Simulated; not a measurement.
# MoPt3: one candidate structure, part 2 of 3

Aim: relax MoPt3 from this start, structure listed in a database for this formula (R-3m, No. 166), and see where it ends.

DFT r2SCAN, scalar-relativistic, plane waves, PAW. The steps go on from the part before.

**3. A loose first relaxation**

The input, input.yaml:

```yaml
crystal:
  lattice:
    - [1.4001232515, 0.8083615362, 9.2275038281]
    - [-1.4001232515, 0.8083615362, 9.2275038281]
    - [0.0, -1.6167230724, 9.2275038281]
  atoms:
    - { symbol: Mo, position: [0.0, 0.0, 0.0] }
    - { symbol: Pt, position: [0.746741, 0.746741, 0.746741] }
    - { symbol: Pt, position: [0.5, 0.5, 0.5] }
    - { symbol: Pt, position: [0.253259, 0.253259, 0.253259] }
basis:
  ecutwfc: 500
kpoints:
  mp_grid: { grid: [6, 6, 6] }
hamiltonian:
  xc: r2scan
scf:
  occupations: { method: gaussian, width: 0.1 }
  lower_state_search: "off"
output:
  forces: true
  stress: true
  eigenvalues: true
relax:
  adjacent_minimum: "off"
  f_tol: 0.04
  max_steps: 70
  cell: { stress_tol: 0.4 }
```

Started as:

```sh
> dft run input.yaml --threads 4 --pin off --max-ram 10240MiB --backend cpu --events-out ev --progress --plain --runs-dir out
```

The program printed:

```text
Warning: RAYON_NUM_THREADS=4 ignored (pool sized by the plan → 4); use --threads N
basis.fft_grid_basis auto: the FFT boxes are laid along the combinations [[1, 0, -1], [0, 1, -1], [0, 0, 1]] of the cell's own vectors, 2.800, 2.800 and 9.368 Å long. The dense box has 24×24×72 points. Along the cell's own vectors, as sized, it would have 72×72×72, 9.00 times as many. Of the 12 symmetry operations that the crystal satisfies within crystal.symmetry.tolerance (time reversal apart; of a slab, those that keep its plane) the dense box along the cell's own vectors carries 12, and the one as laid loses 8 of those. basis.fft_grid_basis: typed keeps the cell's own vectors: state it where this run's energies or levels are differenced outside the engine with another run's, or held beside a run that keeps those vectors.
Engine: dft, x86_64-unknown-linux-gnu
Pseudopotentials: kind: paw
Pseudopotential: Mo, paw, valence charge 14, recommended cutoff 500 eV (meta_gga), Mo.paw
Pseudopotential: Pt, paw, valence charge 18, recommended cutoff 500 eV (meta_gga), Pt.paw
Functional definition: r2SCAN
  parameter k0 = 0.174
  parameter k1 = 0.065
  parameter a1 = 4.9479
  exchange = r2scan_x(k0 = k0, k1 = k1, a1 = a1)
  correlation = r2scan_c
Crystal: 4 atoms, lattice volume = 62.662 Å³
Basis set: ecut = 500 eV, 1593 PW (Γ), FFT grids on a1−a3, a2−a3, a3, exchange–correlation on 96×96×288 points (64 copies of the dense FFT grid, shifted against one another)
Bands: 41, of which v1, the nominal top of the filled ones, is band 34 counted from 1 (33 counted from 0)
Symmetry: 12 space group operations
Space group: R-3m (ITA 166), of the structure as read, at distance tolerance 4.0e-5 Å
k-points: 32 of 216
Non-local potential: Mo, projectors of the file, l = 0: 3, l = 1: 2, l = 2: 2, l = 3: 1
Non-local potential: Pt, projectors of the file, l = 0: 3, l = 1: 2, l = 2: 2, l = 3: 1
PAW form: soft (Blöchl's): semilocal exchange-correlation on the pseudo side does not see the compensation charge
PAW frozen core: Mo, regenerated for the run's functional (the file was generated under x = pbe(κ = 0.804, μ = 0.2195149727645171), c = pbe(β = 0.06672455060314922))
PAW frozen core: Pt, regenerated for the run's functional (the file was generated under x = pbe(κ = 0.804, μ = 0.2195149727645171), c = pbe(β = 0.06672455060314922))
PAW one-centre angular grid: Mo, 590 points (default); XC on 160 Gauss nodes
PAW one-centre angular grid: Pt, 590 points (default); XC on 160 Gauss nodes
Initial density: superposition of atomic densities (neutral atoms: chi_scale 0, normalization atom), corrected by the library's trained network
Initial wavefunctions: pseudopotential atomic-orbital guess
Functional: x = r2scan, c = r2scan; τ floored in thin density (d = 2e-4 eV/Å³)
SCF iter   1: F=-42577.166833 eV  HF=-42578.902467 eV  |F-HF|=1.74e0  |Δ(HF+E_count)|=         —  Δρ=2.73e-2  dr2=1.86e0  dr2_τ=9.69e-2  ethr=1.77e-3  ⟨swp⟩=6.4  Hψ=4913  notcnv=0  defer=2
preconditioner: auto → Kerker (q_TF=auto, 2.766 Å⁻¹)  [metal: Δε(μ)=0.080 eV  Ē_g=7.081 eV  σ=0.100 eV  W_gap=0.43  n_scr=26 (ndim 8)  ℏωp=28.1 eV  f_vac=0.000  D(μ)=2.42/eV (n_scr^D=18)]
SCF iter   2: F=-42578.827962 eV  HF=-42578.820706 eV  |F-HF|=7.26e-3  |Δ(HF+E_count)|=   8.18e-2  Δρ=7.74e-3  dr2=1.51e-2  dr2_τ=4.26e-2  ethr=1.77e-3  ⟨swp⟩=2.0  Hψ=1844  notcnv=0  defer=45
SCF iter   3: F=-42578.825247 eV  HF=-42578.829719 eV  |F-HF|=4.47e-3  |Δ(HF+E_count)|=   9.01e-3  Δρ=4.39e-3  dr2=1.01e-2  dr2_τ=2.95e-4  ethr=2.22e-5  ⟨swp⟩=2.2  Hψ=1933  notcnv=0  defer=45
SCF iter   4: F=-42578.829613 eV  HF=-42578.830700 eV  |F-HF|=1.09e-3  |Δ(HF+E_count)|=   9.82e-4  Δρ=6.61e-4  dr2=1.32e-3  dr2_τ=2.68e-5  ethr=1.48e-5  ⟨swp⟩=2.2  Hψ=2180  notcnv=0  defer=45
SCF iter   5: F=-42578.830237 eV  HF=-42578.830680 eV  |F-HF|=4.43e-4  |Δ(HF+E_count)|=   2.09e-5  Δρ=4.34e-4  dr2=5.09e-4  dr2_τ=3.59e-5  ethr=1.94e-6  ⟨swp⟩=1.4  Hψ=1542  notcnv=0  defer=45
SCF iter   6: F=-42578.830615 eV  HF=-42578.830662 eV  |F-HF|=4.66e-5  |Δ(HF+E_count)|=   1.78e-5  Δρ=1.32e-4  dr2=5.48e-5  dr2_τ=4.30e-6  ethr=7.49e-7  ⟨swp⟩=1.0  Hψ=1395  notcnv=0  defer=45
SCF iter   7: F=-42578.830669 eV  HF=-42578.830670 eV  |F-HF|=4.50e-7  |Δ(HF+E_count)|=   7.81e-6  Δρ=5.01e-5  dr2=2.41e-6  dr2_τ=1.78e-7  ethr=8.06e-8  ⟨swp⟩=1.8  Hψ=1407  notcnv=0  defer=45
SCF iter   8: F=-42578.830670 eV  HF=-42578.830670 eV  |F-HF|=9.91e-8  |Δ(HF+E_count)|=   5.30e-7  Δρ=1.90e-5  dr2=3.48e-7  dr2_τ=2.53e-8  ethr=3.54e-9  ⟨swp⟩=2.0  Hψ=1852  notcnv=0  defer=45
SCF iter   9: F=-42578.830670 eV  HF=-42578.830670 eV  |F-HF|=5.11e-9  |Δ(HF+E_count)|=   8.00e-8  Δρ=4.50e-6  dr2=2.48e-8  dr2_τ=7.05e-10  ethr=1.47e-10  ⟨swp⟩=8.3  Hψ=4756  notcnv=0
SCF 1 converged in 9 iterations: F = -42578.830670 eV  dr2 = 2.48e-8
relax step   1: F+E_penalty+E_count = -42578.83067019 eV  Δ(F+E_penalty+E_count) = +0.000e0 eV  max|allowed force component| = 8.900e-2 eV/Å  Δτ_max = 0.0000 Å  P = -7.333 GPa  Ω = 62.662 Å³  (9 SCF iters, dr2 threshold 1.00e-7 eV, accepted)
Crystal: 4 atoms, lattice volume = 57.010 Å³
Basis set: ecut = 500 eV, 1437 PW (Γ), FFT grids on a1−a3, a2−a3, a3, exchange–correlation on 96×96×288 points (64 copies of the dense FFT grid, shifted against one another)
Initial density: handed on by an earlier stage of this run
Initial wavefunctions: those handed on with the density
SCF iter   1: F=-42575.611937 eV  HF=-42577.846567 eV  |F-HF|=2.23e0  |Δ(HF+E_count)|=         —  Δρ=3.27e-2  dr2=3.23e0  dr2_τ=1.17e0  ethr=3.10e-3  ⟨swp⟩=6.3  Hψ=4672  notcnv=0
preconditioner: auto → Kerker (q_TF=auto, 2.810 Å⁻¹)  [metal: Δε(μ)=0.042 eV  Ē_g=7.712 eV  σ=0.100 eV  W_gap=0.23  n_scr=20 (ndim 8)  ℏωp=29.5 eV  f_vac=0.000  D(μ)=3.36/eV (n_scr^D=44)]
SCF iter   2: F=-42578.454832 eV  HF=-42578.638453 eV  |F-HF|=1.84e-1  |Δ(HF+E_count)|=   7.92e-1  Δρ=1.60e-2  dr2=2.37e-1  dr2_τ=1.23e-1  ethr=3.10e-3  ⟨swp⟩=2.0  Hψ=1846  notcnv=0  defer=38
SCF iter   3: F=-42578.602739 eV  HF=-42578.630719 eV  |F-HF|=2.80e-2  |Δ(HF+E_count)|=   7.73e-3  Δρ=6.12e-3  dr2=3.69e-2  dr2_τ=1.32e-3  ethr=3.48e-4  ⟨swp⟩=2.0  Hψ=1554  notcnv=0  defer=38
SCF iter   4: F=-42578.584740 eV  HF=-42578.628583 eV  |F-HF|=4.38e-2  |Δ(HF+E_count)|=   2.14e-3  Δρ=4.05e-3  dr2=4.63e-2  dr2_τ=1.48e-3  ethr=5.42e-5  ⟨swp⟩=2.0  Hψ=2199  notcnv=0  defer=38
SCF iter   5: F=-42578.618802 eV  HF=-42578.626336 eV  |F-HF|=7.53e-3  |Δ(HF+E_count)|=   2.25e-3  Δρ=1.59e-3  dr2=7.95e-3  dr2_τ=2.10e-4  ethr=5.42e-5  ⟨swp⟩=1.0  Hψ=1543  notcnv=0  defer=38
SCF iter   6: F=-42578.624158 eV  HF=-42578.626030 eV  |F-HF|=1.87e-3  |Δ(HF+E_count)|=   3.06e-4  Δρ=1.02e-3  dr2=2.03e-3  dr2_τ=7.81e-5  ethr=1.17e-5  ⟨swp⟩=1.0  Hψ=1444  notcnv=0  defer=37
SCF iter   7: F=-42578.625887 eV  HF=-42578.625894 eV  |F-HF|=7.20e-6  |Δ(HF+E_count)|=   1.35e-4  Δρ=1.47e-4  dr2=1.97e-5  dr2_τ=1.19e-6  ethr=2.98e-6  ⟨swp⟩=1.1  Hψ=1420  notcnv=0  defer=37
SCF iter   8: F=-42578.625904 eV  HF=-42578.625905 eV  |F-HF|=7.83e-7  |Δ(HF+E_count)|=   1.07e-5  Δρ=4.53e-5  dr2=1.57e-6  dr2_τ=1.55e-7  ethr=2.89e-8  ⟨swp⟩=2.0  Hψ=1841  notcnv=0  defer=37
SCF iter   9: F=-42578.625905 eV  HF=-42578.625905 eV  |F-HF|=3.09e-7  |Δ(HF+E_count)|=   3.07e-7  Δρ=1.71e-5  dr2=3.78e-7  dr2_τ=1.94e-8  ethr=5.88e-10  ⟨swp⟩=8.1  Hψ=5397  notcnv=0
SCF 2 converged in 9 iterations: F = -42578.625905 eV  dr2 = 3.78e-7
relax step   2: F+E_penalty+E_count = -42578.62590517 eV  Δ(F+E_penalty+E_count) = +2.048e-1 eV  max|allowed force component| = 1.516e-2 eV/Å  Δτ_max = 0.0135 Å  P = +21.601 GPa  Ω = 57.010 Å³  energy of the carried Pulay correction = +2.865e-3 eV  (9 SCF iters, dr2 threshold 4.00e-7 eV, rejected (line search))
Crystal: 4 atoms, lattice volume = 61.145 Å³
Basis set: ecut = 500 eV, 1539 PW (Γ), FFT grids on a1−a3, a2−a3, a3, exchange–correlation on 96×96×288 points (64 copies of the dense FFT grid, shifted against one another)
iter 1 solved again at ethr=1.46e-3 eV; its pass at ethr=3.10e-3 eV (dr2=9.95e-1 eV) is discarded
SCF iter   1: F=-42577.956655 eV  HF=-42578.235903 eV  |F-HF|=2.79e-1  |Δ(HF+E_count)|=         —  Δρ=1.88e-2  dr2=9.96e-1  dr2_τ=6.94e-1  ethr=1.46e-3  ⟨swp⟩=1.0  Hψ=6001  notcnv=0
preconditioner: auto → Kerker (q_TF=auto, 2.777 Å⁻¹)  [metal: Δε(μ)=0.052 eV  Ē_g=7.188 eV  σ=0.100 eV  W_gap=0.28  n_scr=26 (ndim 8)  ℏωp=28.5 eV  f_vac=0.000  D(μ)=1.80/eV (n_scr^D=6)]
SCF iter   2: F=-42578.844352 eV  HF=-42578.878913 eV  |F-HF|=3.46e-2  |Δ(HF+E_count)|=   6.43e-1  Δρ=7.29e-3  dr2=5.09e-2  dr2_τ=2.81e-2  ethr=1.46e-3  ⟨swp⟩=2.7  Hψ=1997  notcnv=0
SCF iter   3: F=-42578.842741 eV  HF=-42578.877159 eV  |F-HF|=3.44e-2  |Δ(HF+E_count)|=   1.75e-3  Δρ=3.26e-3  dr2=3.89e-2  dr2_τ=7.35e-4  ethr=7.48e-5  ⟨swp⟩=1.4  Hψ=1753  notcnv=0
SCF iter   4: F=-42578.871863 eV  HF=-42578.873983 eV  |F-HF|=2.12e-3  |Δ(HF+E_count)|=   3.18e-3  Δρ=1.45e-3  dr2=2.84e-3  dr2_τ=2.21e-4  ethr=5.72e-5  ⟨swp⟩=2.5  Hψ=2080  notcnv=0
SCF iter   5: F=-42578.873139 eV  HF=-42578.873973 eV  |F-HF|=8.34e-4  |Δ(HF+E_count)|=   9.57e-6  Δρ=5.92e-4  dr2=9.97e-4  dr2_τ=9.54e-5  ethr=4.17e-6  ⟨swp⟩=2.0  Hψ=1899  notcnv=0
SCF iter   6: F=-42578.873914 eV  HF=-42578.873930 eV  |F-HF|=1.65e-5  |Δ(HF+E_count)|=   4.29e-5  Δρ=1.83e-4  dr2=4.44e-5  dr2_τ=3.49e-6  ethr=1.47e-6  ⟨swp⟩=1.0  Hψ=1413  notcnv=0
SCF iter   7: F=-42578.873936 eV  HF=-42578.873936 eV  |F-HF|=1.76e-7  |Δ(HF+E_count)|=   5.73e-6  Δρ=7.99e-5  dr2=4.53e-6  dr2_τ=4.01e-7  ethr=6.53e-8  ⟨swp⟩=2.0  Hψ=1923  notcnv=0
SCF iter   8: F=-42578.873939 eV  HF=-42578.873939 eV  |F-HF|=1.29e-7  |Δ(HF+E_count)|=   2.67e-6  Δρ=1.89e-5  dr2=4.24e-7  dr2_τ=2.00e-8  ethr=6.67e-9  ⟨swp⟩=2.0  Hψ=1867  notcnv=0
SCF iter   9: F=-42578.873939 eV  HF=-42578.873939 eV  |F-HF|=6.02e-9  |Δ(HF+E_count)|=   1.24e-7  Δρ=6.61e-6  dr2=2.90e-8  dr2_τ=2.11e-9  ethr=6.23e-10  ⟨swp⟩=2.0  Hψ=1857  notcnv=0
SCF iter  10: F=-42578.873939 eV  HF=-42578.873939 eV  |F-HF|=2.26e-10  |Δ(HF+E_count)|=   7.24e-9  Δρ=9.98e-7  dr2=5.65e-10  dr2_τ=8.25e-11  ethr=3.76e-12  ⟨swp⟩=5.4  Hψ=5900  notcnv=0
SCF 3 converged in 10 iterations: F = -42578.873939 eV  dr2 = 5.65e-10
relax step   3: F+E_penalty+E_count = -42578.87393877 eV  Δ(F+E_penalty+E_count) = -4.327e-2 eV  max|allowed force component| = 1.218e-2 eV/Å  Δτ_max = 0.0003 Å  P = -1.029 GPa  Ω = 61.145 Å³  energy of the carried Pulay correction = +7.436e-4 eV  (10 SCF iters, accepted)
Crystal: 4 atoms, lattice volume = 60.903 Å³
Basis set: ecut = 500 eV, 1515 PW (Γ), FFT grids on a1−a3, a2−a3, a3, exchange–correlation on 96×96×288 points (64 copies of the dense FFT grid, shifted against one another)
iter 1 solved again at ethr=4.18e-6 eV; its pass at ethr=3.10e-3 eV (dr2=2.84e-3 eV) is discarded
SCF iter   1: F=-42578.872247 eV  HF=-42578.872898 eV  |F-HF|=6.51e-4  |Δ(HF+E_count)|=         —  Δρ=1.02e-3  dr2=2.84e-3  dr2_τ=2.04e-3  ethr=4.18e-6  ⟨swp⟩=2.4  Hψ=5533  notcnv=0
preconditioner: auto → Kerker (q_TF=auto, 2.779 Å⁻¹)  [metal: Δε(μ)=0.110 eV  Ē_g=7.176 eV  σ=0.100 eV  W_gap=0.49  n_scr=26 (ndim 8)  ℏωp=28.5 eV  f_vac=0.000  D(μ)=1.42/eV (n_scr^D=6)]
SCF iter   2: F=-42578.874804 eV  HF=-42578.874862 eV  |F-HF|=5.85e-5  |Δ(HF+E_count)|=   1.96e-3  Δρ=3.82e-4  dr2=1.04e-4  dr2_τ=8.74e-5  ethr=4.18e-6  ⟨swp⟩=1.2  Hψ=1521  notcnv=0
SCF iter   3: F=-42578.874796 eV  HF=-42578.874861 eV  |F-HF|=6.53e-5  |Δ(HF+E_count)|=   1.42e-6  Δρ=1.60e-4  dr2=7.64e-5  dr2_τ=1.13e-6  ethr=1.53e-7  ⟨swp⟩=2.0  Hψ=1801  notcnv=0
SCF iter   4: F=-42578.874827 eV  HF=-42578.874858 eV  |F-HF|=3.02e-5  |Δ(HF+E_count)|=   3.17e-6  Δρ=7.30e-5  dr2=3.27e-5  dr2_τ=2.18e-7  ethr=1.12e-7  ⟨swp⟩=1.0  Hψ=1312  notcnv=0
SCF iter   5: F=-42578.874852 eV  HF=-42578.874856 eV  |F-HF|=4.14e-6  |Δ(HF+E_count)|=   1.51e-6  Δρ=3.44e-5  dr2=4.53e-6  dr2_τ=7.53e-8  ethr=4.81e-8  ⟨swp⟩=1.0  Hψ=1312  notcnv=0
SCF iter   6: F=-42578.874856 eV  HF=-42578.874856 eV  |F-HF|=8.82e-8  |Δ(HF+E_count)|=   2.39e-7  Δρ=8.47e-6  dr2=1.46e-7  dr2_τ=7.75e-9  ethr=5.88e-10  ⟨swp⟩=3.1  Hψ=4609  notcnv=0
SCF 4 converged in 6 iterations: F = -42578.874856 eV  dr2 = 1.46e-7
relax step   4: F+E_penalty+E_count = -42578.87485580 eV  Δ(F+E_penalty+E_count) = -9.170e-4 eV  max|allowed force component| = 1.031e-3 eV/Å  Δτ_max = 0.0000 Å  P = +0.068 GPa  Ω = 60.903 Å³  energy of the carried Pulay correction = +8.636e-4 eV  (6 SCF iters, dr2 threshold 4.00e-7 eV, accepted)
Initial wavefunctions: pseudopotential atomic-orbital guess (no wavefunctions were taken with the density)
iter 1 solved again at ethr=1.06e-7 eV; its pass at ethr=3.10e-3 eV (dr2=7.21e-5 eV) is discarded
SCF iter   1: F=-42578.874062 eV  HF=-42578.874062 eV  |F-HF|=5.97e-7  |Δ(HF+E_count)|=         —  Δρ=8.18e-5  dr2=6.21e-7  dr2_τ=5.53e-6  ethr=1.06e-7  ⟨swp⟩=3.7  Hψ=8193  notcnv=0
preconditioner: auto → Kerker (q_TF=auto, 2.779 Å⁻¹)  [metal: Δε(μ)=0.108 eV  Ē_g=7.178 eV  σ=0.100 eV  W_gap=0.49  n_scr=26 (ndim 8)  ℏωp=28.5 eV  f_vac=0.000  D(μ)=1.38/eV (n_scr^D=4)]
SCF iter   2: F=-42578.874063 eV  HF=-42578.874063 eV  |F-HF|=8.91e-8  |Δ(HF+E_count)|=   8.84e-7  Δρ=4.34e-5  dr2=2.25e-7  dr2_τ=1.57e-7  ethr=9.13e-10  ⟨swp⟩=2.2  Hψ=2163  notcnv=0
SCF iter   3: F=-42578.874063 eV  HF=-42578.874063 eV  |F-HF|=5.46e-9  |Δ(HF+E_count)|=   1.68e-7  Δρ=3.06e-6  dr2=1.35e-8  dr2_τ=1.20e-9  ethr=3.31e-10  ⟨swp⟩=2.6  Hψ=2374  notcnv=0
SCF iter   4: F=-42578.874063 eV  HF=-42578.874063 eV  |F-HF|=8.24e-9  |Δ(HF+E_count)|=   2.67e-9  Δρ=1.92e-6  dr2=1.05e-8  dr2_τ=6.65e-10  ethr=3.76e-12  ⟨swp⟩=4.7  Hψ=4556  notcnv=0
SCF iter   5: F=-42578.874063 eV  HF=-42578.874063 eV  |F-HF|=1.16e-10  |Δ(HF+E_count)|=  9.46e-11  Δρ=1.07e-6  dr2=3.97e-10  dr2_τ=1.33e-10  ethr=3.76e-12  ⟨swp⟩=2.7  Hψ=4455  notcnv=0
SCF 5 converged in 5 iterations: F = -42578.874063 eV  dr2 = 3.97e-10
relax step   5: F+E_penalty+E_count = -42578.87406283 eV  Δ(F+E_penalty+E_count) = +7.930e-4 eV  max|allowed force component| = 1.059e-3 eV/Å  Δτ_max = 0.0000 Å  P = +0.058 GPa  Ω = 60.903 Å³  stress off target by 5.86e-2 GPa  SCF on the basis re-selected at this cell (its energy is not comparable with the rows above)  (5 SCF iters)
basis re-selected at this cell: Δ(F+E_penalty+E_count) = +7.930e-4 eV, ΔP = -0.010 GPa vs the last step (what re-selecting the basis moved, of the pressure what is left beyond the Pulay correction that the steps carried, after the strain that the cell walked since its last selection, with what the two solves' SCF thresholds leave and, on support functions, any second-order correction that the steps lacked; it is no measure of the basis error at this ecutwfc). This SCF's stress stands 5.86e-2 GPa from its target on what of the cell is left free (relax.cell.stress_tol is 4.00e-1 GPa) and its largest allowed force component is 1.06e-3 eV/Å (relax.f_tol is 4.00e-2 eV/Å): within both
SCF converged after 5 iterations
Free energy (F): -42578.874063 eV
Harris-Foulkes:  -42578.874063 eV  (|F-HF|=1.16e-10)
Internal energy: -42578.867185 eV  (E = F + TS)
E sigma→0 (E₀):  -42578.870624 eV
Entropy (-TS):   -0.006878 eV (-1.719 meV/atom)
Fermi energy:    22.730438 eV
--- Per-component energies (eV) ---
  E_band       = -521.400200
  E_kinetic    = 2355.343052
  E_local      = -5325.071179  (includes V_loc(G=0)·N_el)
  E_nonlocal   = 746.526400
  E_hartree    = 1964.534436
  E_xc         = -930.570275
  E_vxc        = -1271.624407  (∫ρ·V_xc dr)
  E_paw        = -31656.524826  (= ΣΔE_a)
  E_vpaw       = -1037.620453  (= ΣTr[D̂ρ^β])
  E_aug_tail   = 0.000447  (compensation charges beyond the density's cutoff)
  E_vtau       = 81.977527  (kinetic-family band-sum trace: ∫τ·v_τ [+ j·A + Jᵃ·Aᵃ] dr)
  E_ewald      = -9732.189554
  E_core_change = -0.915687  (= ΣΔE_core)
  E_smearing   = -0.006878  (= −TS)
  E_closure    = 0.000000  (closes the sum)
  Σ components = -42578.874063   (vs F -42578.874063, Δ=0.00e0)
--- Forces (eV/Å), atoms counted from 1 ---
  atom   1  Mo     0.00000000     0.00000000    -0.00000000
  atom   2  Pt    -0.00000000     0.00000000    -0.00105930
  atom   3  Pt     0.00000000     0.00000000    -0.00000000
  atom   4  Pt     0.00000000     0.00000000     0.00105930
  max |Σ_I F_I| component: 5.42e-19 eV/Å
--- Stress (GPa, compression-positive) ---
        0.058272       0.000000      -0.000000
        0.000000       0.058272       0.000000
       -0.000000       0.000000       0.058592
  P = ⅓ Tr σ = 0.0584 GPa (0.584 kbar)
--- Band table (eV; the first three rows and the last of 32) ---
  k-point 0: bands = ["-78.2167", "-78.2166", "-77.5615", "-40.7116", "-31.9637", "-31.9379", "-31.5852", "-31.5852", "-31.5847", "-31.5847", "-31.0826", "-31.0327", "-31.0327", "-14.1447", "-13.2917", "-13.2917", "12.6291", "14.1665", "14.9018", "16.0785", "18.1857", "18.5815", "18.6398", "18.6398", "18.8647", "18.8647", "19.1746", "19.1746", "20.0501", "20.2218", "20.2218", "20.7821", "20.7821", "21.6948", "21.6948", "22.4327", "22.4327", "22.5628", "25.0119", "25.0119", "29.4981"]
  k-point 1: bands = ["-78.2102", "-78.2102", "-77.5550", "-40.6593", "-31.9462", "-31.9275", "-31.6875", "-31.6855", "-31.6101", "-31.6095", "-31.1321", "-31.0720", "-31.0572", "-14.0952", "-13.6275", "-13.3677", "13.6400", "15.0664", "15.7777", "16.8143", "17.6259", "18.0033", "18.1349", "18.6054", "18.7320", "19.3055", "19.5596", "19.6050", "19.6685", "19.8890", "20.2745", "20.4334", "20.6073", "21.6134", "21.7288", "21.8391", "23.0608", "23.7286", "24.9160", "27.0660", "29.4564"]
  k-point 2: bands = ["-78.1972", "-78.1972", "-77.5419", "-40.5534", "-31.9131", "-31.9062", "-31.8872", "-31.8836", "-31.6596", "-31.6587", "-31.3263", "-31.1061", "-31.0526", "-14.2677", "-13.9953", "-13.5166", "15.3827", "15.8565", "16.2030", "16.5307", "16.8379", "17.3239", "18.3022", "18.8311", "19.2714", "19.5129", "19.6699", "19.6848", "20.0954", "20.9939", "21.1973", "21.4070", "21.8662", "21.9606", "22.0360", "23.3583", "24.6347", "25.1669", "25.2855", "29.5409", "29.8301"]
  k-point 31: bands = ["-78.2167", "-78.2166", "-77.5615", "-40.7116", "-31.9560", "-31.9458", "-31.5852", "-31.5852", "-31.5847", "-31.5847", "-31.0824", "-31.0327", "-31.0327", "-14.1447", "-13.2917", "-13.2917", "13.0533", "13.3964", "15.0884", "16.0274", "18.2531", "18.7333", "18.7333", "18.7594", "18.7594", "19.2376", "19.2376", "19.3216", "20.0812", "20.0812", "20.5083", "20.7460", "20.7460", "21.0482", "21.9953", "21.9953", "22.2982", "22.2982", "24.9587", "24.9587", "31.0990"]
--- Relaxed structure (4 steps of the walk, 3 accepted, 1 SCFs on fresh bases) ---
  F+E_penalty+E_count = -42578.87406283 eV   max|allowed force component| = 1.059e-3 eV/Å   (the final SCF, on the basis selected at the relaxed cell)
  cell:  # Å, volume = 60.9031 Å³
    - [1.3838848623791584, 0.7989862978220562, 9.180137633004486]
    - [-1.3838848623791584, 0.7989862978220562, 9.180137633004486]
    - [-4.856387399548292e-34, -1.5979725956441124, 9.180137633004486]
  atoms:
    - { symbol: Mo, position: [-1.5299062509830894e-23, -1.5299062509825163e-23, -1.5299062509835514e-23] }
    - { symbol: Pt, position: [0.7467500948583976, 0.7467500948583976, 0.7467500948583976] }
    - { symbol: Pt, position: [0.5000000000000001, 0.5000000000000001, 0.5000000000000001] }
    - { symbol: Pt, position: [0.2532499051416025, 0.2532499051416025, 0.2532499051416025] }
```

Wall time 25 s (4 threads of Intel Xeon Platinum 8259CL at 2.50GHz (Skylake/Cascade Lake), shared host); peak memory 0.7 GiB.

Step by step:

| step | energy from step 1 (eV/cell) | largest force component (eV/Å) | pressure (GPa) | volume (Å³) |
| --- | --- | --- | --- | --- |
| 1 | 0.0000 | 0.0890 | -7.33 | 62.66 |
| 2 | 0.2048 | 0.0152 | 21.60 | 57.01 |
| 3 | -0.0433 | 0.0122 | -1.03 | 61.14 |
| 4 | -0.0442 | 0.0010 | 0.07 | 60.90 |
| 5 | -0.0434 | 0.0011 | 0.06 | 60.90 |

Step 1 is the start. Step 5 repeats the geometry before it on a plane-wave basis chosen anew for that cell, so its energy need not be comparable with the rows above. Step 2 was tried and not accepted.

Lengths and angles in the start's conventional setting:

|  | before | after | change |
| --- | --- | --- | --- |
| a (Å) | 2.800 | 2.768 | -1.2 % |
| b (Å) | 2.800 | 2.768 | -1.2 % |
| c (Å) | 27.683 | 27.540 | -0.5 % |
| volume (Å³/atom) | 15.67 | 15.23 | -2.8 % |
| shortest distance (Å) | 2.744 | 2.724 | -0.7 % |
| space group (0.01 Å) | R-3m | R-3m | same |

Forces and stress were held to the start's 12 operations: a distortion of lower symmetry was not tested.

[end of part 2 of 3]
